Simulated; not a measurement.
# CH8O2Si2: one molecule under many settings

How do the results and run time of CH8O2Si2 respond when the settings are drawn wide?

Program: an electronic-structure code, Gaussian basis. Level of theory: the settings change from run to run. These are calculated values, not measurements.

**1. The molecule**

An earlier PBE0-D4 in a triple-zeta def2 set relaxation fixed the geometry.

SMILES `C[Si](O)(O)[SiH3]`, 13 atoms, charge 0, spin multiplicity 1.

Atoms are counted from 1 here; the program's logs count them from 0.

Bond lengths: C1–Si2 1.857 Å, C1–H6 1.094 Å, C1–H7 1.092 Å, C1–H8 1.092 Å, Si2–O3 1.652 Å, Si2–O4 1.651 Å, Si2–Si5 2.347 Å, O3–H9 0.959 Å, O4–H10 0.959 Å, Si5–H11 1.488 Å, Si5–H12 1.490 Å, Si5–H13 1.490 Å. Angles: Si2–C1–H6 110.5°, Si2–C1–H7 110.7°, Si2–C1–H8 111.0°, H6–C1–H7 107.7°, H6–C1–H8 108.4°, H7–C1–H8 108.4°, C1–Si2–O3 104.4°, C1–Si2–O4 112.1°, C1–Si2–Si5 114.2°, O3–Si2–O4 111.6°, O3–Si2–Si5 111.2°, O4–Si2–Si5 103.6°, Si2–O3–H9 117.0°, Si2–O4–H10 117.6°, Si2–Si5–H11 111.7°, Si2–Si5–H12 110.3°, Si2–Si5–H13 110.5°, H11–Si5–H12 108.1° and more.

**2. revPBE0/aug-cc-pVDZ**

Contents of in.yaml:

```yaml
crystal:
  periodic: [false, false, false]
  atoms:
    - {symbol: C, position_ang: [-1.561727, 0.837142, 0.349494]}
    - {symbol: Si, position_ang: [0.227209, 0.363195, 0.191500]}
    - {symbol: O, position_ang: [0.793613, 0.372044, 1.743661]}
    - {symbol: O, position_ang: [1.065160, 1.413241, -0.768198]}
    - {symbol: Si, position_ang: [0.583955, -1.720290, -0.829146]}
    - {symbol: H, position_ang: [-1.657793, 1.814781, 0.831402]}
    - {symbol: H, position_ang: [-2.101479, 0.110399, 0.961055]}
    - {symbol: H, position_ang: [-2.041627, 0.887781, -0.630422]}
    - {symbol: H, position_ang: [1.709517, 0.121367, 1.874723]}
    - {symbol: H, position_ang: [1.004651, 2.348537, -0.562878]}
    - {symbol: H, position_ang: [0.161639, -1.712331, -2.256413]}
    - {symbol: H, position_ang: [-0.189012, -2.780047, -0.122349]}
    - {symbol: H, position_ang: [2.026394, -2.090621, -0.767528]}
basis:
  gaussian: {orbitals: aug-cc-pVDZ}
hamiltonian: {xc: {name: revPBE0}}
```

Command:

```bash
$ dft run in.yaml --threads 4 --pin off --events-out ev --progress --plain --max-ram 10444MiB
```

What it wrote:

```text
Functional definition: revPBE0
  name "revPBE0"
  cite "Zhang & Yang, Phys. Rev. Lett. 80, 890 (1998) doi:10.1103/PhysRevLett.80.890"
  cite "Adamo & Barone, J. Chem. Phys. 110, 6158 (1999) doi:10.1063/1.478522"
  cite "Perdew, Burke & Ernzerhof, Phys. Rev. Lett. 77, 3865 (1996) doi:10.1103/PhysRevLett.77.3865"
  parameter a = 0.25
  parameter kappa = 1.245
  parameter beta = 0.06672455060314922
  exchange = (1 - a)*pbe_x(kappa = kappa, mu = beta*pi^2/3) + a*exact_x
  correlation = pbe_c(beta = beta)
1806 factors; their error is unknown
mean field evaluation 1: about -21002.0472 eV, gradient 8.1e1 eV
mean field evaluation 2: about -20989.3377 eV, gradient 1.1e2 eV
mean field evaluation 4: about -21014.4158 eV, gradient 4.7e0 eV
mean field evaluation 8: about -21014.4681 eV, gradient 1.2e-1 eV
mean field evaluation 16: about -21014.5751 eV, gradient 2.7e-5 eV
mean field -21014.57505592 eV, -772.2713891146 hartree, gradient 2.7e-5 eV, S^2 0.000000; 0 other end points of the search recorded, 0 dependent functions left out
reference -21014.57514479 eV, -772.2713923802 hartree; 29, 29 occupied and 166, 166 virtual orbitals, 1806 factors
Total energy: -21014.57514479 eV, -772.2713923802 hartree
```

Run time: 2.2 s. Hardware: 4 threads of Intel Xeon Platinum 8488C, shared host.

**3. RPA/6-31G**

Options: density fitting with cc-pVTZ-jkfit, the search for lower states set to full.

Changes to in.yaml since step 2:

```diff
@@ -17,3 +17,5 @@
 basis:
-  gaussian: {orbitals: aug-cc-pVDZ}
-hamiltonian: {xc: {name: revPBE0}}
+  gaussian: {orbitals: 6-31G, fitting: {mean_field: cc-pVTZ-jkfit}}
+hamiltonian: {xc: {name: HF}}
+correlation: {method: rpa}
+scf: {lower_state_search: full}
```

The command is unchanged.

What it wrote:

```text
Functional definition: HF
  name "HF"
  cite "Fock, Z. Phys. 61, 126 (1930) doi:10.1007/BF01340294"
  parent pbe
  exchange = exact_x
  correlation = 0
719 factors; integrals over basis functions are off by at most 2.9e-3 eV
mean field evaluation 1: about -20948.5776 eV, gradient 4.4e1 eV
mean field evaluation 2: about -20951.5340 eV, gradient 2.6e1 eV
mean field evaluation 4: about -20952.6988 eV, gradient 7.2e-1 eV
mean field -20952.70107025 eV, -769.9975620809 hartree, gradient 1.2e-6 eV, S^2 0.000000; 0 other end points of the search recorded, 0 dependent functions left out
13 core orbitals not correlated: weight in the atoms' cores, before any rotation towards them, 1.000 or more for the frozen orbitals, at most 0.000 for the correlated occupied ones
reference -20952.70107025 eV, -769.9975620809 hartree; 16, 16 occupied and 40, 40 virtual orbitals, 719 factors
Total energy: -20966.19632512 eV, -770.4935035498 hartree
```

Wall time 0.25 s (4 threads of Intel Xeon Platinum 8488C, shared host).

**4. PBE0-DH/def2-mTZVP**

Options: relativity set to none, the search for lower states set to full.

Changes to in.yaml since step 3:

```diff
@@ -17,5 +17,5 @@
 basis:
-  gaussian: {orbitals: 6-31G, fitting: {mean_field: cc-pVTZ-jkfit}}
-hamiltonian: {xc: {name: HF}}
-correlation: {method: rpa}
+  gaussian: {orbitals: def2-mTZVP}
+hamiltonian: {xc: {name: PBE0-DH}, pseudopotentials: {relativity: none}}
 scf: {lower_state_search: full}
+output: {forces: true}
```

The command is unchanged.

What it wrote, shortened:

```text
Functional definition: PBE0-DH
  name "PBE0-DH"
  cite "Brémond & Adamo, J. Chem. Phys. 135, 024106 (2011) doi:10.1063/1.3604569"
  cite "Perdew, Burke & Ernzerhof, Phys. Rev. Lett. 77, 3865 (1996) doi:10.1103/PhysRevLett.77.3865"
[...]
1251 factors; integrals over basis functions are off by at most 1.1e-3 eV
[...]
mean field -21004.29822817 eV, -771.8937226607 hartree, gradient 2.7e-6 eV, S^2 0.000000; 0 other end points of the search recorded, 0 dependent functions left out
13 core orbitals not correlated: weight in the atoms' cores, before any rotation towards them, 1.000 or more for the frozen orbitals, at most 0.000 for the correlated occupied ones
reference -21004.29825192 eV, -771.8937235334 hartree; 16, 16 occupied and 106, 106 virtual orbitals, 1251 factors
second order -23.92647251 eV of doubles, -0.00000000 eV of singles
[...]
Atom 3 at     1.065160     1.413241    -0.768198 Å, force     0.035346     0.085487    -0.049397 eV/Å
Atom 4 at     0.583955    -1.720290    -0.829146 Å, force     0.005151    -0.029576    -0.003695 eV/Å
Atom 5 at    -1.657793     1.814781     0.831402 Å, force    -0.027359    -0.118404    -0.055471 eV/Å
Atom 6 at    -2.101479     0.110399     0.961055 Å, force     0.029698     0.107381    -0.076850 eV/Å
Atom 7 at    -2.041627     0.887781    -0.630422 Å, force     0.027883     0.005742     0.132223 eV/Å
Atom 8 at     1.709517     0.121367     1.874723 Å, force    -0.019171     0.013460     0.002278 eV/Å
Atom 9 at     1.004651     2.348537    -0.562878 Å, force     0.006325    -0.021419     0.001883 eV/Å
Atom 10 at     0.161639    -1.712331    -2.256413 Å, force     0.021872    -0.000131     0.074199 eV/Å
Atom 11 at    -0.189012    -2.780047    -0.122349 Å, force     0.040165     0.058571    -0.039856 eV/Å
Atom 12 at     2.026394    -2.090621    -0.767528 Å, force    -0.075358     0.022069    -0.003788 eV/Å
Dipole moment:     0.005921     0.241979     0.097350 e Å
```

Run time: 4.4 s. Hardware: 4 threads of Intel Xeon Platinum 8488C, shared host.

Largest force 0.165 eV/Å, dipole 1.25 D.

**5. wPBEh/6-31G**

Changes to in.yaml since step 4:

```diff
@@ -17,5 +17,4 @@
 basis:
-  gaussian: {orbitals: def2-mTZVP}
-hamiltonian: {xc: {name: PBE0-DH}, pseudopotentials: {relativity: none}}
-scf: {lower_state_search: full}
+  gaussian: {orbitals: 6-31G}
+hamiltonian: {xc: {name: wPBEh}}
 output: {forces: true}
```

Same command.

What it wrote, shortened:

```text
Functional definition: wPBEh
  name "wPBEh"
  cite "Heyd, Scuseria & Ernzerhof, J. Chem. Phys. 118, 8207 (2003) doi:10.1063/1.1564060"
  cite "Krukau, Vydrov, Izmaylov & Scuseria, J. Chem. Phys. 125, 224106 (2006) doi:10.1063/1.2404663"
  cite "Heyd & Scuseria, J. Chem. Phys. 120, 7274 (2004) doi:10.1063/1.1668634"
  cite "Ernzerhof & Perdew, J. Chem. Phys. 109, 3313 (1998) doi:10.1063/1.476928"
  cite "Perdew, Burke & Ernzerhof, Phys. Rev. Lett. 77, 3865 (1996) doi:10.1103/PhysRevLett.77.3865"
  parent pbe
[...]
813 factors; integrals over basis functions are off by at most 2.7e-4 eV
143 factors; integrals over basis functions are off by at most 4.1e-7 eV
[...]
mean field -21003.26402912 eV, -771.8557165466 hartree, gradient 9.5e-6 eV, S^2 0.000000; 0 other end points of the search recorded, 0 dependent functions left out
[...]
Atom 3 at     1.065160     1.413241    -0.768198 Å, force     1.113097     1.310408    -1.193094 eV/Å
Atom 4 at     0.583955    -1.720290    -0.829146 Å, force     0.008611     0.186080     0.042625 eV/Å
Atom 5 at    -1.657793     1.814781     0.831402 Å, force    -0.036395     0.040618     0.048249 eV/Å
Atom 6 at    -2.101479     0.110399     0.961055 Å, force    -0.000170    -0.025721     0.042340 eV/Å
Atom 7 at    -2.041627     0.887781    -0.630422 Å, force    -0.040090     0.007720    -0.054333 eV/Å
Atom 8 at     1.709517     0.121367     1.874723 Å, force     0.540711    -0.113209     0.602153 eV/Å
Atom 9 at     1.004651     2.348537    -0.562878 Å, force     0.252532     0.746629    -0.251570 eV/Å
Atom 10 at     0.161639    -1.712331    -2.256413 Å, force    -0.088356     0.016201    -0.252485 eV/Å
Atom 11 at    -0.189012    -2.780047    -0.122349 Å, force    -0.148259    -0.197293     0.145553 eV/Å
Atom 12 at     2.026394    -2.090621    -0.767528 Å, force     0.268911    -0.079579     0.014493 eV/Å
Dipole moment:    -0.038347     0.214958     0.073075 e Å
```

It took 1.2 s on 4 threads of Intel Xeon Platinum 8488C, shared host.

Largest force 3.220 eV/Å, dipole 1.11 D.

**6. r2SCAN50/def2-TZVPP**

Options: high accuracy.

Changes to in.yaml since step 5:

```diff
@@ -17,4 +17,5 @@
 basis:
-  gaussian: {orbitals: 6-31G}
-hamiltonian: {xc: {name: wPBEh}}
+  gaussian: {orbitals: def2-TZVPP}
+hamiltonian: {xc: {name: r2SCAN50}}
+accuracy: high
 output: {forces: true}
```

Same command.

What it wrote, shortened:

```text
Functional definition: r2SCAN50
  name "r2SCAN50"
  cite "Bursch, Neugebauer, Ehlert & Grimme, J. Chem. Phys. 156, 134105 (2022) doi:10.1063/5.0086040"
  cite "Furness, Kaplan, Ning, Perdew & Sun, J. Phys. Chem. Lett. 11, 8208 (2020) doi:10.1021/acs.jpclett.0c02405"
  cite "Furness, Kaplan, Ning, Perdew & Sun, J. Phys. Chem. Lett. 11, 9248 (2020) doi:10.1021/acs.jpclett.0c03077"
  parent r2scan
[...]
5098 factors; integrals over basis functions are off by at most 1.9e-8 eV
[...]
mean field -21016.89857069 eV, -772.3567767072 hartree, gradient 2.0e-8 eV, S^2 0.000000; 0 other end points of the search recorded, 0 dependent functions left out
[...]
reference -21016.89857136 eV, -772.3567767320 hartree; 29, 29 occupied and 260, 260 virtual orbitals, 5098 factors
Total energy: -21016.89857136 eV, -772.3567767320 hartree
[...]
Atom 3 at     1.065160     1.413241    -0.768198 Å, force    -0.359687     0.357590     0.546521 eV/Å
Atom 4 at     0.583955    -1.720290    -0.829146 Å, force     0.013747    -0.120445    -0.034740 eV/Å
Atom 5 at    -1.657793     1.814781     0.831402 Å, force     0.030545    -0.288692    -0.140942 eV/Å
Atom 6 at    -2.101479     0.110399     0.961055 Å, force     0.168998     0.216008    -0.180233 eV/Å
Atom 7 at    -2.041627     0.887781    -0.630422 Å, force     0.134405    -0.011325     0.290967 eV/Å
Atom 8 at     1.709517     0.121367     1.874723 Å, force    -0.687385     0.194198    -0.078584 eV/Å
Atom 9 at     1.004651     2.348537    -0.562878 Å, force     0.057821    -0.696585    -0.164784 eV/Å
Atom 10 at     0.161639    -1.712331    -2.256413 Å, force     0.063910     0.007838     0.220560 eV/Å
Atom 11 at    -0.189012    -2.780047    -0.122349 Å, force     0.116674     0.157396    -0.109306 eV/Å
Atom 12 at     2.026394    -2.090621    -0.767528 Å, force    -0.217662     0.061977    -0.007532 eV/Å
Dipole moment:     0.004441     0.248460     0.097264 e Å
```

Run time: 25 s. Hardware: 4 threads of Intel Xeon Platinum 8488C, shared host; peak memory 2.6 GiB.

Largest force 0.746 eV/Å, dipole 1.28 D.

(Part 1 of 2 ends here.)
